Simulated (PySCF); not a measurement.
# Ways to converge the SCF of IBr⁺

The same problem is solved with other solver options, one edit a run.

The runs use PySCF 2.14.0; method and basis as typed in the scripts.

5 further runs of the same task are left out: 3 for a known fault of the program, 2 that didn't finish.

### Step 1. Where the work starts

IBr⁺: 2 atoms, charge 1, spin multiplicity 2.

Bond lengths: I1–Br2 2.525 Å.

### Step 2. Base script

File input.py:

```python
from pyscf import gto, scf, mp

mol = gto.M(
    atom='I 0 0 0; Br 0 0 2.525',
    basis='def2-svp',
    ecp={'I': 'def2-svp'},
    charge=1,
    spin=1,
    verbose=4,
)
mf = scf.UHF(mol)
mf = mf.newton()
mf.kernel()
mp.MP2(mf).kernel()
mf.dip_moment()
print('orbital energies (hartree):', [e[max(0, n-3):n+3].round(4) for e, n in zip(mf.mo_energy, mol.nelec)])
```

Run with:

```
> python input.py
```

The log of this run is left out.

It gives: E(SCF) = -2868.399371 Eh, 6 macro-iterations, E(MP2) − E(SCF) = -0.37907 Eh, ⟨S²⟩ = 0.781.

The bond length is a typed value, not an optimised one. The dipole of an ion depends on the origin.

### Step 3. Initial guess chk

Edit 1 changes initial guess: minao → chk.

Changes to input.py since step 2:

```diff
@@ -11,2 +11,3 @@
 mf = scf.UHF(mol)
+mf.init_guess = 'chk'
 mf = mf.newton()
```

Run with:

```
> python input.py
```

Standard output:

```text
PySCF version 2.14.0

[INPUT] verbose = 4
[INPUT] num. atoms = 2
[INPUT] num. electrons = 59
[INPUT] charge = 1
[INPUT] spin (= nelec alpha-beta = 2S) = 1
[INPUT] symmetry False subgroup None
[INPUT] Mole.unit = angstrom
[INPUT] Symbol           X                Y                Z      unit          X                Y                Z       unit  Magmom
[INPUT]  1 I      0.000000000000   0.000000000000   0.000000000000 AA    0.000000000000   0.000000000000   0.000000000000 Bohr   0.0
[INPUT]  2 Br     0.000000000000   0.000000000000   2.525000000000 AA    0.000000000000   0.000000000000   4.771558464527 Bohr   0.0

nuclear repulsion = 183.378241407921
number of shells = 22
number of NR pGTOs = 135
number of NR cGTOs = 58
basis = def2-svp
ecp = {'I': 'def2-svp'}

******** <class 'pyscf.soscf.newton_ah.SecondOrderUHF'> ********
method = SecondOrderUHF
initial guess = chk
damping factor = 0
level_shift factor = 0
DIIS = <class 'pyscf.scf.diis.CDIIS'>
diis_start_cycle = 1
diis_space = 8
diis_damp = 0
SCF conv_tol = 1e-09
SCF conv_tol_grad = None
SCF max_cycles = 50
direct_scf = True
direct_scf_tol = 1e-13
number electrons alpha = 30  beta = 29
******** <class 'pyscf.scf.uhf.UHF'> Newton solver flags ********
SCF tol = 1e-09
conv_tol_grad = None
max. SCF cycles = 50
direct_scf = True
direct_scf_tol = 1e-13
max_cycle_inner = 12
max_stepsize = 0.05
ah_start_tol = 1e+09
ah_level_shift = 0
ah_conv_tol = 1e-12
ah_lindep = 1e-14
ah_start_cycle = 1
ah_max_cycle = 40
ah_grad_trust_region = 2.5
kf_interval = 4
kf_trust_region = 5
canonicalization = True
Set conv_tol_grad to 3.16228e-05

[... the frontier-level lines of each cycle are left out ...]

Initial guess E= -2867.01402102856  |g|= 1.64533
macro= 0  E= -2868.2277305798  delta_E= -1.21371  |g|= 1.07397  3 KF 15 JK
macro= 1  E= -2868.38615725394  delta_E= -0.158427  |g|= 0.325381  3 KF 17 JK
macro= 2  E= -2868.3932631067  delta_E= -0.00710585  |g|= 0.02769  4 KF 24 JK
macro= 3  E= -2868.39936378863  delta_E= -0.00610068  |g|= 0.00854774  3 KF 12 JK
macro= 4  E= -2868.39937114374  delta_E= -7.35511e-06  |g|= 0.00050345  2 KF 12 JK
macro= 5  E= -2868.39937114384  delta_E= -1.05501e-10  |g|= 1.269e-05  1 KF 3 JK
Canonicalize SCF orbitals
macro X = 6  E=-2868.39937114384  |g|= 1.269e-05  total 17 KF 90 JK
converged SCF energy = -2868.39937114384  <S^2> = 0.78053356  2S+1 = 2.030304

******** <class 'pyscf.mp.ump2.UMP2'> ********
nocc = (np.int64(30), np.int64(29)), nmo = (58, 58)
E(UMP2) = -2868.77844276465  E_corr = -0.379071620805653
E(SCS-UMP2) = -2868.75129558921  E_corr = -0.351924445367254
E_corr(same-spin) = -0.11880173030715
E_corr(oppo-spin) = -0.260269890498503

WARN: System has nonzero charge 1; the dipole moment is origin-dependent.
Location of origin: [0. 0. 0.]

Dipole moment(X, Y, Z, Debye): -0.00000, -0.00000,  2.57784
orbital energies (hartree): [array([-0.7172, -0.6592, -0.6362, -0.2619,  0.1464,  0.2049]), array([-0.7062, -0.6654, -0.6254, -0.3196, -0.254 ,  0.1656])]
```

Wall time 2.9 s (1 thread, shared host).

This run: E(SCF) = -2868.399371 Eh (no change), 6 macro-iterations, E(MP2) − E(SCF) = -0.37907 Eh, ⟨S²⟩ = 0.781.

### Step 4. Damping 0.8

Edit 2 changes damping: none → 0.8.

Changes to input.py since step 2:

```diff
@@ -11,2 +11,4 @@
 mf = scf.UHF(mol)
+mf.damp = 0.8
+mf.diis_start_cycle = 8
 mf = mf.newton()
```

Run with:

```
> python input.py
```

Standard output:

```text
[... 22 set-up lines left out, the same as in an earlier log ...]
initial guess = minao
damping factor = 0.8
[... 2 set-up lines left out, the same as in an earlier log ...]
diis_start_cycle = 8
[... 34 set-up lines left out, the same as in an earlier log ...]
macro= 0  E= -2868.2277305798  delta_E= -1.21371  |g|= 1.07397  3 KF 15 JK
macro= 1  E= -2868.38615725394  delta_E= -0.158427  |g|= 0.325381  3 KF 17 JK
macro= 2  E= -2868.3932631067  delta_E= -0.00710585  |g|= 0.02769  4 KF 24 JK
macro= 3  E= -2868.39936378863  delta_E= -0.00610068  |g|= 0.00854774  3 KF 12 JK
macro= 4  E= -2868.39937114374  delta_E= -7.35511e-06  |g|= 0.00050345  2 KF 12 JK
macro= 5  E= -2868.39937114384  delta_E= -1.05501e-10  |g|= 1.269e-05  1 KF 3 JK
Canonicalize SCF orbitals
macro X = 6  E=-2868.39937114384  |g|= 1.269e-05  total 17 KF 90 JK
converged SCF energy = -2868.39937114384  <S^2> = 0.78053356  2S+1 = 2.030304

******** <class 'pyscf.mp.ump2.UMP2'> ********
nocc = (np.int64(30), np.int64(29)), nmo = (58, 58)
E(UMP2) = -2868.77844276465  E_corr = -0.379071620805653
E(SCS-UMP2) = -2868.75129558921  E_corr = -0.351924445367254
E_corr(same-spin) = -0.11880173030715
E_corr(oppo-spin) = -0.260269890498503

WARN: System has nonzero charge 1; the dipole moment is origin-dependent.
Location of origin: [0. 0. 0.]

Dipole moment(X, Y, Z, Debye): -0.00000, -0.00000,  2.57784
orbital energies (hartree): [array([-0.7172, -0.6592, -0.6362, -0.2619,  0.1464,  0.2049]), array([-0.7062, -0.6654, -0.6254, -0.3196, -0.254 ,  0.1656])]
```

Wall time 2.9 s (1 thread, shared host).

This run: E(SCF) = -2868.399371 Eh (no change), 6 macro-iterations, E(MP2) − E(SCF) = -0.37907 Eh, ⟨S²⟩ = 0.781.

### Step 5. Damping 0.95

Edit 3 changes damping: none → 0.95.

Changes to input.py since step 2:

```diff
@@ -11,2 +11,4 @@
 mf = scf.UHF(mol)
+mf.damp = 0.95
+mf.diis_start_cycle = 8
 mf = mf.newton()
```

Run with:

```
> python input.py
```

Standard output:

```text
[... 23 set-up lines left out, the same as in an earlier log ...]
damping factor = 0.95
[... 37 set-up lines left out, the same as in an earlier log ...]
macro= 0  E= -2868.2277305798  delta_E= -1.21371  |g|= 1.07397  3 KF 15 JK
macro= 1  E= -2868.38615725394  delta_E= -0.158427  |g|= 0.325381  3 KF 17 JK
macro= 2  E= -2868.3932631067  delta_E= -0.00710585  |g|= 0.02769  4 KF 24 JK
macro= 3  E= -2868.39936378863  delta_E= -0.00610068  |g|= 0.00854774  3 KF 12 JK
macro= 4  E= -2868.39937114374  delta_E= -7.35511e-06  |g|= 0.00050345  2 KF 12 JK
macro= 5  E= -2868.39937114384  delta_E= -1.05501e-10  |g|= 1.269e-05  1 KF 3 JK
Canonicalize SCF orbitals
macro X = 6  E=-2868.39937114384  |g|= 1.269e-05  total 17 KF 90 JK
converged SCF energy = -2868.39937114384  <S^2> = 0.78053356  2S+1 = 2.030304

******** <class 'pyscf.mp.ump2.UMP2'> ********
nocc = (np.int64(30), np.int64(29)), nmo = (58, 58)
E(UMP2) = -2868.77844276465  E_corr = -0.379071620805653
E(SCS-UMP2) = -2868.75129558921  E_corr = -0.351924445367254
E_corr(same-spin) = -0.11880173030715
E_corr(oppo-spin) = -0.260269890498503

WARN: System has nonzero charge 1; the dipole moment is origin-dependent.
Location of origin: [0. 0. 0.]

Dipole moment(X, Y, Z, Debye): -0.00000, -0.00000,  2.57784
orbital energies (hartree): [array([-0.7172, -0.6592, -0.6362, -0.2619,  0.1464,  0.2049]), array([-0.7062, -0.6654, -0.6254, -0.3196, -0.254 ,  0.1656])]
```

It took 2.9 s on 1 thread, shared host.

Outcome: E(SCF) = -2868.399371 Eh (no change), 6 macro-iterations, E(MP2) − E(SCF) = -0.37907 Eh, ⟨S²⟩ = 0.781.

### Step 6. Initial guess sap

Edit 4 changes initial guess: minao → sap.

Changes to input.py since step 2:

```diff
@@ -11,2 +11,3 @@
 mf = scf.UHF(mol)
+mf.init_guess = 'sap'
 mf = mf.newton()
```

Run with:

```
> python input.py
```

Standard output:

```text
[... 22 set-up lines left out, the same as in an earlier log ...]
initial guess = sap
[... 31 set-up lines left out, the same as in an earlier log ...]
Initial guess from superposition of atomic potentials (doi:10.1021/acs.jctc.8b01089)
This is the Gaussian fit version as described in doi:10.1063/5.0004046.
Found SAP basis sapgrasplarge
[... 1 set-up line left out, the same as in an earlier log ...]
WARN: SAP basis coefficients must be equal or closeto total electronic charge: -88.0 !≃ 59
Check fails with value 29.0
[... 1 set-up line left out, the same as in an earlier log ...]
[... the frontier-level lines of each cycle are left out ...]
[... 1 set-up line left out, the same as in an earlier log ...]
[... 1 set-up line left out, the same as in an earlier log ...]
[... 1 set-up line left out, the same as in an earlier log ...]
Initial guess E= -2618.20410102919  |g|= 19.2946
macro= 0  E= -2652.23445397005  delta_E= -34.0304  |g|= 20.2176  3 KF 15 JK
macro= 1  E= -2730.58779797335  delta_E= -78.3533  |g|= 27.7606  3 KF 15 JK
macro= 2  E= -2784.55368310065  delta_E= -53.9659  |g|= 24.2839  3 KF 15 JK
macro= 3  E= -2830.92908390962  delta_E= -46.3754  |g|= 14.3854  3 KF 15 JK
macro= 4  E= -2851.58598852984  delta_E= -20.6569  |g|= 7.18339  3 KF 15 JK
macro= 5  E= -2864.02959712868  delta_E= -12.4436  |g|= 2.68676  3 KF 15 JK
macro= 6  E= -2867.89625260689  delta_E= -3.86666  |g|= 0.929933  3 KF 15 JK
macro= 7  E= -2868.35365590568  delta_E= -0.457403  |g|= 0.299423  3 KF 17 JK
macro= 8  E= -2868.38004729179  delta_E= -0.0263914  |g|= 0.122411  4 KF 19 JK
macro= 9  E= -2868.38676861518  delta_E= -0.00672132  |g|= 0.0205331  3 KF 22 JK
macro= 10  E= -2868.38731493216  delta_E= -0.000546317  |g|= 0.0148939  1 KF 5 JK
macro= 11  E= -2868.39269718694  delta_E= -0.00538225  |g|= 0.0532627  4 KF 19 JK
macro= 12  E= -2868.39920761728  delta_E= -0.00651043  |g|= 0.0224039  3 KF 22 JK
macro= 13  E= -2868.39937111425  delta_E= -0.000163497  |g|= 0.000776806  3 KF 29 JK
macro= 14  E= -2868.39937114364  delta_E= -2.93967e-08  |g|= 2.17575e-05  2 KF 18 JK
macro= 15  E= -2868.39937114364  delta_E= 1.36424e-12  |g|= 1.26382e-05  1 KF 2 JK
Canonicalize SCF orbitals
macro X = 16  E=-2868.39937114364  |g|= 1.26382e-05  total 46 KF 275 JK
converged SCF energy = -2868.39937114364  <S^2> = 0.78055894  2S+1 = 2.030329

******** <class 'pyscf.mp.ump2.UMP2'> ********
nocc = (np.int64(30), np.int64(29)), nmo = (58, 58)
E(UMP2) = -2868.77844104876  E_corr = -0.379069905122672
E(SCS-UMP2) = -2868.75129389078  E_corr = -0.351922747139849
E_corr(same-spin) = -0.11880131423926
E_corr(oppo-spin) = -0.260268590883413

WARN: System has nonzero charge 1; the dipole moment is origin-dependent.
Location of origin: [0. 0. 0.]

Dipole moment(X, Y, Z, Debye):  0.00000,  0.00000,  2.57789
orbital energies (hartree): [array([-0.7172, -0.6592, -0.6362, -0.2619,  0.1464,  0.2049]), array([-0.7062, -0.6654, -0.6254, -0.3196, -0.254 ,  0.1656])]
```

Wall time 5.7 s (1 thread, shared host).

This run: E(SCF) = -2868.399371 Eh (no change), 16 macro-iterations, E(MP2) − E(SCF) = -0.37907 Eh, ⟨S²⟩ = 0.781.

### Step 7. Comparison

```
              run  E(SCF) (hartree)  from base (eV)    cycles  gap, α spin (eV)               after the SCF
             base      -2868.399371               0   6 macro             10.19  MP2 correlation -10.315 eV
initial guess chk      -2868.399371          0.0000   6 macro             10.19  MP2 correlation -10.315 eV
      damping 0.8      -2868.399371          0.0000   6 macro             10.19  MP2 correlation -10.315 eV
     damping 0.95      -2868.399371          0.0000   6 macro             10.19  MP2 correlation -10.315 eV
initial guess sap      -2868.399371          0.0000  16 macro             10.19  MP2 correlation -10.315 eV
```

Wall time on 1 thread, shared host, start-up included: base 2.9 s; initial guess chk 2.9 s; damping 0.8 2.9 s; damping 0.95 2.9 s; initial guess sap 5.7 s.

Distance from each run's final energy (log10 hartree) by cycle:

```
              run  cycle 1  cycle 2  cycle 3  cycle 5  cycle 8  cycle 12
             base     -0.8     -1.9     -2.2    -10.0     done      done
initial guess chk     -0.8     -1.9     -2.2    -10.0     done      done
      damping 0.8     -0.8     -1.9     -2.2    -10.0     done      done
     damping 0.95     -0.8     -1.9     -2.2    -10.0     done      done
initial guess sap      2.3      2.1      1.9      1.2     -1.3      -2.2
```

The SCF energy stays the same, to the digits that matter, with initial guess chk or damping 0.8 or damping 0.95 or initial guess sap. PySCF falls back to minao for a guess that it doesn't know or can't read, so that run repeats the base. The cycles with damping 0.8 or damping 0.95 repeat those of the base digit for digit, so the setting never acted.
